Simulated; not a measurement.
# Li3MnP2: one candidate structure

Where does Li3MnP2 go from the start given, structure listed in a database for this formula (P-4m2, No. 115)?

Method: DFT PBE, scalar-relativistic, plane waves, PAW.

### 1 Starting point

Symmetry: P-4m2, No. 115, tetragonal system. The conventional cell has a = 3.958 Å, b = 3.958 Å, c = 5.626 Å, α = 90.00°, β = 90.00°, γ = 90.00°. Around Li (site symmetry -4m2) lie 4 P at 2.56 Å and 4 Li at 2.80 Å and 2 Mn at 2.81 Å. Li (site symmetry -4m2) has 4 P at 2.56 Å and 6 Li at 2.80 to 2.81 Å as nearest neighbours. Li (site symmetry -4m2) has 4 P at 2.31 Å as nearest neighbours. Mn (site symmetry -4m2) is surrounded by 4 P at 2.31 Å. P (site symmetry 2mm) is surrounded by 6 Li at 2.31 to 2.56 Å and 2 Mn at 2.31 Å.

Coordinates:

```
Li Mn P
1.0
     3.95802    0.00000    0.00000
     0.00000    3.95802    0.00000
     0.00000    0.00000    5.62622
Li Mn P
3 1 2
Cartesian
  0.0000 0.0000 0.0000
  1.9790 1.9790 0.0000
  1.9790 1.9790 2.8131
  0.0000 0.0000 2.8131
  0.0000 1.9790 1.6266
  1.9790 0.0000 3.9996
```

### 2 A first look at the start

Contents of input.yaml:

```yaml
crystal:
  lattice:
    - [3.958022, 0.0, 0.0]
    - [0.0, 3.958022, 0.0]
    - [0.0, 0.0, 5.626218]
  atoms:
    - { symbol: Li, position: [0.0, 0.0, 0.0] }
    - { symbol: Li, position: [0.5, 0.5, 0.0] }
    - { symbol: Li, position: [0.5, 0.5, 0.5] }
    - { symbol: Mn, position: [0.0, 0.0, 0.5], spin: 4.0 }
    - { symbol: P, position: [0.0, 0.5, 0.289112] }
    - { symbol: P, position: [0.5, 0.0, 0.710888] }
basis:
  ecutwfc: 420
kpoints:
  mp_grid: { grid: [4, 4, 4] }
hamiltonian:
  xc: pbe
scf:
  occupations: { method: gaussian, width: 0.1 }
  lower_state_search: "off"
output:
  forces: true
  stress: true
  eigenvalues: true
  populations: true
magnetization:
  spin_polarized: true
```

Started as:

```sh
$ dft run input.yaml --threads 1 --pin off --max-ram 2560MiB --backend cpu --events-out ev --progress --plain --runs-dir out
```

Log, shortened:

```text
Warning: RAYON_NUM_THREADS=1 ignored (pool sized by the plan → 1); use --threads N
[...]
Pseudopotentials: kind: paw
Pseudopotential: Li, paw, valence charge 3, recommended cutoff 420 eV (normal), Li.paw
Pseudopotential: Mn, paw, valence charge 15, recommended cutoff 420 eV (normal), Mn.paw
Pseudopotential: P, paw, valence charge 5, recommended cutoff 420 eV (normal), P.paw
Functional definition: PBE
[...]
Crystal: 6 atoms, lattice volume = 88.140 Å³
Basis set: ecut = 420 eV, 1715 PW (Γ), exchange–correlation on 54×54×80 points (8 copies of the dense FFT grid, shifted against one another)
Bands: 25, of which v1, the nominal top of the filled ones, is band 17 counted from 1 (16 counted from 0)
Symmetry: 8 space group operations
[...]
  atom   3  Li    -0.00000000     0.00000000     0.00000000
  atom   4  Mn     0.00000000     0.00000000     0.00000000
  atom   5  P     -0.00000000     0.00000000    -1.07250920
  atom   6  P      0.00000000     0.00000000     1.07250920
[...]
--- Stress (GPa, compression-positive) ---
        6.228980       0.000000      -0.000000
        0.000000       6.228980       0.000000
       -0.000000       0.000000       5.490872
  P = ⅓ Tr σ = 5.9829 GPa (59.829 kbar)
--- Band table (eV; the first three rows and the last of 36) ---
[... band rows left out ...]
[...]
--- Löwdin populations: 6 sites ---
  site symbol       q [e]    m [muB]
     0     Li      2.3936     0.0230
     1     Li      2.3907     0.0327
     2     Li      2.3897     0.0100
     3     Mn     14.2733     3.4116
     4      P      6.0529     0.0576
     5      P      6.0529     0.0576
  spilling = 0.013146 (of n_electrons = 34.000000)
```

It took 13 s on 1 thread of Arm Neoverse V2, shared host; peak memory 0.34 GiB.

By site:

```csv
atom,moment in the atom's sphere (μB),Löwdin electrons
Li1,0.02,2.39
Li2,0.05,2.39
Li3,0.01,2.39
Mn4,3.05,14.27
P5,0.00,6.05
P6,0.00,6.05
```

The Löwdin counts miss 0.45 of the 34 electrons, which the atomic orbitals do not span, so they are no charges.

From the probe: pressure 6.0 GPa, largest force 1.07 eV/Å, gap on this mesh none (metal). Stress or forces are large, so a loose relaxation on a coarse mesh comes first.

[end of part 1 of 4]
